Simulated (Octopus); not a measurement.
# LiRh (P-6m2) in Octopus: equation of state

How stiff is LiRh in PBEsol, and what volume does it want? The cell is scaled to several volumes.

All numbers are computed with Octopus 16.4; they aren't measurements. Logs are shortened: lines on timing, memory, paths and dates and some standing lists are left out, and cuts for length are marked.

**1. The structure**

It takes space group P-6m2 (No. 187, hexagonal). The conventional cell has a = 2.652 Å, b = 2.652 Å, c = 4.327 Å, α = 90.00°, β = 90.00°, γ = 120.00°. Rh (site symmetry -6m2) has 6 Li at 2.65 Å and 6 Rh at 2.65 Å as nearest neighbours. Li (site symmetry -6m2) has 6 Rh at 2.65 Å and 6 Li at 2.65 Å as nearest neighbours.

The cell comes from a database or a generator and needn't be the stable form of this composition.

**2. Equation of state, PBEsol, 13.18 Å³/atom**

The input, inp:

```
CalculationMode = gs
UnitsOutput = eV_Angstrom
PeriodicDimensions = 3
ExperimentalFeatures = yes
PseudopotentialSet = pseudodojo_pbesol
%LatticeParameters
 1*angstrom | 1*angstrom | 1*angstrom
%
%LatticeVectors
 2.6523004602 | 0 | 0
 -1.3261502301 | 2.296959577 | 0
 0 | 0 | 4.32660441
%
%ReducedCoordinates
 "Rh" | 0.6666666667 | 0.3333333333 | 0
 "Li" | 0 | 0 | 0.5
%
%Spacing
 0.12055911*angstrom | 0.12055911*angstrom | 0.12018346*angstrom
%
DerivativesOrder = 8
%KPointsGrid
 11 | 11 | 6
%
KPointsUseSymmetries = yes
XCFunctional = gga_x_pbe_sol + gga_c_pbe_sol
SmearingFunction = fermi_dirac
Smearing = 0.05*eV
ExtraStates = 8
Eigensolver = chebyshev_filter
ConvRelDens = 3e-7
MaximumIter = 120
```

Potentials or basis: pseudodojo_pbesol (PseudoDojo 0.4, PBEsol).

Command:

```sh
> OMP_NUM_THREADS=1 octopus > out.log
```

out.log:

```text
Running octopus

[... 13 lines left out ...]

Input: [AllElectronType = no]
Input: [PseudopotentialSet = pseudodojo_pbesol]
Reading Coordinates from ReducedCoordinates block

****************************** Species *******************************
  Species 'Rh'
    type             : pseudopotential
    file             : 'Rh.upf'
    file format      : UPF2
    valence charge   : 17.0
    atomic number    :  45
    form on file     : kleinman-bylander
    lmax             : 2
    llocal           : -1
    projectors per l : 2
    total projectors : 6
    application form : kleinman-bylander
    orbitals         : 10
    bound orbitals   : 10

  Species 'Li'
    type             : pseudopotential
    file             : 'Li.upf'
    file format      : UPF2
    valence charge   : 3.0
    atomic number    :   3
    form on file     : kleinman-bylander
    lmax             : 1
    llocal           : -1
    projectors per l : 2
    total projectors : 4
    application form : kleinman-bylander
    orbitals         :  2
    bound orbitals   :  2

**********************************************************************

***************************** Symmetries *****************************
Space group No.  187
International: P-6m2
Schoenflies: D3h^1
Info: The system has    12 symmorphic symmetries that can be used.
  Index                Rotation matrix                      Fractional translations
    1 :     1   0   0     0   1   0     0   0   1      0.000000    0.000000    0.000000
    2 :    -1  -1   0     1   0   0     0   0  -1      0.000000    0.000000    0.000000
    3 :     0   1   0    -1  -1   0     0   0   1      0.000000    0.000000    0.000000
    4 :     1   0   0     0   1   0     0   0  -1      0.000000    0.000000    0.000000
    5 :    -1  -1   0     1   0   0     0   0   1      0.000000    0.000000    0.000000
    6 :     0   1   0    -1  -1   0     0   0  -1      0.000000    0.000000    0.000000
    7 :     0  -1   0    -1   0   0     0   0  -1      0.000000    0.000000    0.000000
    8 :     1   1   0     0  -1   0     0   0   1      0.000000    0.000000    0.000000
    9 :    -1   0   0     1   1   0     0   0  -1      0.000000    0.000000    0.000000
   10 :     0  -1   0    -1   0   0     0   0   1      0.000000    0.000000    0.000000
   11 :     1   1   0     0  -1   0     0   0  -1      0.000000    0.000000    0.000000
   12 :    -1   0   0     1   1   0     0   0   1      0.000000    0.000000    0.000000
Info: The system also has     0 nonsymmorphic symmetries (not used for electrons).
**********************************************************************

Input: [CurvMethod = curv_affine]
Input: [DerivativesStencil = stencil_stargeneral]

****************************** Lattice *******************************
  Lattice Vectors [A]
    2.652300    0.000000    0.000000
   -1.326150    2.296960    0.000000
    0.000000    0.000000    4.326604
  Cell volume =            26.3587 [A^3]
  Reciprocal-Lattice Vectors [A^-1]
    2.368957    1.367718   -0.000000
    0.000000    2.735436    0.000000
    0.000000   -0.000000    1.452221
  Cell angles [degree]
    alpha =   90.000
    beta  =   90.000
    gamma =  120.000
**********************************************************************

Checking if the generated full k-point grid is symmetric

    64 k-points generated from parameters :
 ---------------------------------------------------
    n =   11   11    6

    s1  =  0.50  0.50  0.00

   index |      weight  |             coordinates              |
       1 |     0.001377 |    0.000000    0.000000    0.000000  |
[... 123 lines left out ...]
    non-local part =  1.0 A
    orbitals       =  7.2 A

Input: [RelativisticCorrection = non_relativistic]
[... 11 lines left out ...]
      Block       2 contains       4 states:       5 -       8
      Block       3 contains       4 states:       9 -      12
      Block       4 contains       4 states:      13 -      16
      Block       5 contains       2 states:      17 -      18
Info: Ground-state allocation done.
Info: Could not find 'restart/gs' directory for restart.
[... 18 lines left out ...]
** Warning:
**   Cannot do LCAO for all states because there are not enough atomic orbitals.
**   Required: 18. Available: 12. 6 orbitals will be randomized.

Info: Unnormalized total charge =     20.130631
Info: Renormalized total charge =     20.000000

** Warning:
**   Symmetrization discrepancy ratio (scalar) =  1.72917E-04

Info: Setting up Hamiltonian.
Info: Performing initial LCAO calculation with     12 orbitals.
Info: Getting Hamiltonian matrix elements.

Eigenvalues [eV]
 #st  Spin   Eigenvalue      Occupation
#k =       1, k = (  0.000000,  0.000000,  0.000000)
   1   --   -72.140182       2.000000
   2   --   -40.111017       2.000000
   3   --   -39.777844       2.000000
   4   --   -39.777835       2.000000
   5   --   -39.386548       2.000000
   6   --    -0.843848       2.000000
   7   --     1.682912       2.000000
   8   --     3.450957       2.000000
   9   --     3.451175       2.000000
  10   --     5.718963       2.000000
  11   --     5.719146       2.000000
  12   --    14.022797       2.000000
#k =       2, k = (  0.090909,  0.000000,  0.000000)
   1   --   -72.084295       2.000000
   2   --   -40.091557       2.000000
   3   --   -39.774686       2.000000
   4   --   -39.734636       2.000000
   5   --   -39.124363       2.000000
   6   --    -0.512165       2.000000
   7   --     1.965544       2.000000
   8   --     3.910822       2.000000
   9   --     3.921303       2.000000
  10   --     5.953572       2.000000
  11   --     6.163968       2.000000
  12   --    14.266657       2.000000
[... 62 further k-points ...]
Fermi energy =    15.262803 eV
Generating random wavefunctions for states       13 and above
Orthogonalizing wavefunctions.
Info: Ground-state restart information will be written to 'restart/gs'.
Info: SCF using complex wavefunctions.
Info: Starting SCF iteration.

** Warning:
**   Symmetrization discrepancy ratio (scalar) =  2.74356E-02

*********************** SCF CYCLE ITER #    1 ************************
 etot  = -3.34397463E+03 abs_ev   =  7.45E+01 rel_ev   =  1.72E-01
 ediff =        1.23E+02 abs_dens =  1.22E+00 rel_dens =  6.11E-02
Matrix vector products: 1600
Converged eigenvectors: 0

#  State  KPoint  Eigenvalue [eV]  Occupation    Error
      1       1      -72.141800    2.000000   ( 2.1E-07)
      1       3      -72.141792    2.000000   ( 1.8E-06)
      1       8      -72.141775    2.000000   ( 3.8E-06)
      1      19      -72.141767    2.000000   ( 4.3E-06)
      1       2      -72.134364    2.000000   ( 1.7E-06)
      1       5      -72.134356    2.000000   ( 1.9E-06)
      1      11      -72.134340    2.000000   ( 6.8E-06)
      1      22      -72.134332    2.000000   ( 7.6E-06)
[... 23 lines left out ...]
     18       5       29.189303    0.000000   ( 1.8E-01)
     18       4       29.404220    0.000000   ( 1.4E-01)
     18       8       29.472889    0.000000   ( 1.3E-01)
     18      22       29.602287    0.000000   ( 1.8E-01)
     18      11       29.845349    0.000000   ( 1.4E-01)
     18      19       30.390774    0.000000   ( 1.6E-01)
     18      12       30.451131    0.000000   ( 1.6E-01)
     18       3       30.761781    0.000000   ( 1.5E-01)

Density of states:

----------------------%-----------------------------------------------
----------------------%-----------------------------------------------
----------------------%-----------------------------------------------
----------------------%-----------------------------------------------
----------------------%---------------------------%%------------------
----------------------%---------------------------%%------------------
%--------------------%%---------------------------%%%-----------------
%--------------------%%---------------------------%%%--------%--------
%--------------------%%--------------------------%%%%%%---%%%%%%%%----
%--------------------%%--------------------------%%%%%%%-%%%%%%%%%%%--
                                                    ^

Fermi energy =     5.314879 eV

**********************************************************************

*********************** SCF CYCLE ITER #    2 ************************
 etot  = -3.39357014E+03 abs_ev   =  1.22E+01 rel_ev   =  2.74E-02
 ediff =        1.82E+00 abs_dens =  4.86E-01 rel_dens =  2.43E-02
Matrix vector products: 1600
Converged eigenvectors: 0
[... 139 lines left out ...]
*********************** SCF CYCLE ITER #   14 ************************
 etot  = -3.38452447E+03 abs_ev   =  1.56E-05 rel_ev   =  3.50E-08
 ediff =        3.89E-06 abs_dens =  2.82E-06 rel_dens =  1.41E-07
Matrix vector products: 1600
Converged eigenvectors: 226

#  State  KPoint  Eigenvalue [eV]  Occupation    Error
      1       1      -73.123550    2.000000   ( 2.5E-08)
      1       3      -73.123542    2.000000   ( 2.5E-08)
      1       8      -73.123527    2.000000   ( 3.3E-08)
      1      19      -73.123520    2.000000   ( 3.3E-08)
      1       2      -73.116403    2.000000   ( 2.4E-08)
      1       5      -73.116396    2.000000   ( 2.4E-08)
      1      11      -73.116381    2.000000   ( 2.3E-08)
      1      22      -73.116374    2.000000   ( 2.3E-08)
[... 23 lines left out ...]
     18      16       26.881203    0.000000   ( 2.1E-02)
     18       9       27.040575    0.000000   ( 1.9E-02)
     18       7       27.061049    0.000000   ( 5.0E-02)
     18       1       27.178464    0.000000   ( 2.7E-02)
     18       3       27.230838    0.000000   ( 2.6E-02)
     18       4       27.329089    0.000000   ( 4.0E-02)
     18       8       28.041802    0.000000   ( 2.8E-02)
     18      19       28.701911    0.000000   ( 3.2E-02)

Density of states:

----------------------%-----------------------------------------------
----------------------%-----------------------------------------------
----------------------%-----------------------------------------------
----------------------%-----------------------------------------------
----------------------%----------------------------%%-----------------
----------------------%----------------------------%%-----------------
----------------------%----------------------------%%%----------------
%---------------------%%--------------------------%%%%---------%%%----
%---------------------%%--------------------------%%%%%%--%%%%%%%%%---
%---------------------%%--------------------------%%%%%%%-%%%%%%%%%%--
                                                     ^

Fermi energy =     4.752079 eV

**********************************************************************

Info: SCF converged in   14 iterations

** Warning:
**   Some of the states are not fully converged!

Info: Number of matrix-vector products:      22400
Info: Finished writing information to 'restart/gs'.

Octopus emitted 18 warnings.
```

It took 6.5 min on 1 thread of Arm Neoverse V1, shared host; peak memory 1.2 GiB.

What came out:

```
Free energy            : -3384.5389 eV
Band gap on the k mesh : none (metal or under the smearing width)
```

**3. Equation of state, PBEsol, 12.92 Å³/atom (volume scaled by 0.98)**

Changes to inp since step 2:

```diff
@@ -9,5 +9,5 @@
 %LatticeVectors
- 2.6523004602 | 0 | 0
- -1.3261502301 | 2.296959577 | 0
- 0 | 0 | 4.32660441
+ 2.6344992496 | 0 | 0
+ -1.3172496248 | 2.2815432764 | 0
+ 0 | 0 | 4.2975659216
 %
@@ -18,3 +18,3 @@
 %Spacing
- 0.12055911*angstrom | 0.12055911*angstrom | 0.12018346*angstrom
+ 0.11974997*angstrom | 0.11974997*angstrom | 0.11937683*angstrom
 %
```

Potentials or basis: pseudodojo_pbesol (PseudoDojo 0.4, PBEsol).

Command:

```sh
> OMP_NUM_THREADS=1 octopus > out.log
```

Wall time 6.2 min (1 thread of Arm Neoverse V1, shared host); peak memory 1.2 GiB.

Results (log left out):

```yaml
Free_energy: -3384.5431 eV
Band_gap_on_the_k_mesh: none (metal or under the smearing width)
```

**4. Equation of state, PBEsol, 13.44 Å³/atom (volume scaled by 1.02)**

Changes to inp since step 3:

```diff
@@ -9,5 +9,5 @@
 %LatticeVectors
- 2.6344992496 | 0 | 0
- -1.3172496248 | 2.2815432764 | 0
- 0 | 0 | 4.2975659216
+ 2.6698658758 | 0 | 0
+ -1.3349329379 | 2.3121716731 | 0
+ 0 | 0 | 4.3552582544
 %
@@ -18,3 +18,3 @@
 %Spacing
- 0.11974997*angstrom | 0.11974997*angstrom | 0.11937683*angstrom
+ 0.12135754*angstrom | 0.12135754*angstrom | 0.12097940*angstrom
 %
@@ -32 +32,6 @@
 MaximumIter = 120
+%Output
+ density | cube
+ elf | cube
+ potential | cube
+%
```

Command:

```sh
> OMP_NUM_THREADS=1 octopus > out.log
```

Wall time 5.9 min (1 thread of Arm Neoverse V1, shared host); peak memory 1.2 GiB.

The run converged. Its results:

```yaml
Free_energy: -3384.5268 eV
Band_gap_on_the_k_mesh: none (metal or under the smearing width)
```

**5. Equation of state, PBEsol, 12.65 Å³/atom (volume scaled by 0.96)**

Changes to inp since step 4:

```diff
@@ -9,5 +9,5 @@
 %LatticeVectors
- 2.6698658758 | 0 | 0
- -1.3349329379 | 2.3121716731 | 0
- 0 | 0 | 4.3552582544
+ 2.6164541679 | 0 | 0
+ -1.3082270839 | 2.2659157772 | 0
+ 0 | 0 | 4.2681296147
 %
@@ -18,3 +18,3 @@
 %Spacing
- 0.12135754*angstrom | 0.12135754*angstrom | 0.12097940*angstrom
+ 0.11892973*angstrom | 0.11892973*angstrom | 0.11855916*angstrom
 %
```

Command:

```sh
> OMP_NUM_THREADS=1 octopus > out.log
```

Run time: 5.5 min. Hardware: 1 thread of Arm Neoverse V1, shared host; peak memory 1.2 GiB.

It converged, with:

```yaml
Free_energy: -3384.5398 eV
Band_gap_on_the_k_mesh: none (metal or under the smearing width)
```

**6. Equation of state, PBEsol, 13.71 Å³/atom (volume scaled by 1.04)**

Changes to inp since step 5:

```diff
@@ -9,5 +9,5 @@
 %LatticeVectors
- 2.6164541679 | 0 | 0
- -1.3082270839 | 2.2659157772 | 0
- 0 | 0 | 4.2681296147
+ 2.687203153 | 0 | 0
+ -1.3436015765 | 2.3271861956 | 0
+ 0 | 0 | 4.3835399446
 %
@@ -18,3 +18,3 @@
 %Spacing
- 0.11892973*angstrom | 0.11892973*angstrom | 0.11855916*angstrom
+ 0.12214560*angstrom | 0.12214560*angstrom | 0.12176500*angstrom
 %
@@ -32,6 +32 @@
 MaximumIter = 120
-%Output
- density | cube
- elf | cube
- potential | cube
-%
```

Potentials or basis: pseudodojo_pbesol (PseudoDojo 0.4, PBEsol).

Command:

```sh
> OMP_NUM_THREADS=1 octopus > out.log
```

It took 5.6 min on 1 thread of Arm Neoverse V1, shared host; peak memory 1.2 GiB.

It converged, with:

* Free energy: -3384.5082 eV
* Band gap on the k mesh: none (metal or under the smearing width)

**7. Equation of state, PBEsol, 12.39 Å³/atom (volume scaled by 0.94)**

Changes to inp since step 6:

```diff
@@ -9,5 +9,5 @@
 %LatticeVectors
- 2.687203153 | 0 | 0
- -1.3436015765 | 2.3271861956 | 0
- 0 | 0 | 4.3835399446
+ 2.598156687 | 0 | 0
+ -1.2990783435 | 2.2500696939 | 0
+ 0 | 0 | 4.2382815779
 %
@@ -18,3 +18,3 @@
 %Spacing
- 0.12214560*angstrom | 0.12214560*angstrom | 0.12176500*angstrom
+ 0.11809803*angstrom | 0.11809803*angstrom | 0.11773004*angstrom
 %
@@ -32 +32,6 @@
 MaximumIter = 120
+%Output
+ density | cube
+ elf | cube
+ potential | cube
+%
```

Command:

```sh
> OMP_NUM_THREADS=1 octopus > out.log
```

It took 6.3 min on 1 thread of Arm Neoverse V1, shared host; peak memory 1.2 GiB.

The run converged. Its results:

| Item | Value |
| --- | --- |
| Free energy | -3384.5259 eV |
| Band gap on the k mesh | none (metal or under the smearing width) |

**8. Equation of state, PBEsol, 13.97 Å³/atom (volume scaled by 1.06)**

Changes to inp since step 7:

```diff
@@ -9,5 +9,5 @@
 %LatticeVectors
- 2.598156687 | 0 | 0
- -1.2990783435 | 2.2500696939 | 0
- 0 | 0 | 4.2382815779
+ 2.7043195581 | 0 | 0
+ -1.3521597791 | 2.3420094373 | 0
+ 0 | 0 | 4.411461334
 %
@@ -18,3 +18,3 @@
 %Spacing
- 0.11809803*angstrom | 0.11809803*angstrom | 0.11773004*angstrom
+ 0.12292362*angstrom | 0.12292362*angstrom | 0.12254059*angstrom
 %
@@ -32,6 +32 @@
 MaximumIter = 120
-%Output
- density | cube
- elf | cube
- potential | cube
-%
```

Command:

```sh
> OMP_NUM_THREADS=1 octopus > out.log
```

Run time: 6.2 min. Hardware: 1 thread of Arm Neoverse V1, shared host; peak memory 1.2 GiB.

It converged, with:

```yaml
Free_energy: -3384.4832 eV
Band_gap_on_the_k_mesh: none (metal or under the smearing width)
```

**9. Equation of state, PBEsol**

Potentials or basis: pseudodojo_pbesol (PseudoDojo 0.4, PBEsol).

No new run: the results of the series are fitted here.

Results:

- Equilibrium volume: 12.90 Å³/atom
- Bulk modulus at fixed shape and positions: 127 GPa
- Pressure derivative of the bulk modulus: 4.7 (rough: it moves with the points fitted)

Energy against volume, from the lowest point:
| volume (Å³/atom) | energy (meV/atom) |
| --- | --- |
| 12.389 | 8.61 |
| 12.652 | 1.67 |
| 12.916 | 0.00 |
| 13.179 | 2.11 |
| 13.443 | 8.18 |
| 13.707 | 17.49 |
| 13.970 | 29.99 |

Caveat: the number of grid points is fixed, so the spacing changes with the cell, which shifts volumes and moduli; the cell was scaled at fixed shape and fractional positions, which overstates the stiffness of a crystal with free parameters, most of all of layers and chains.
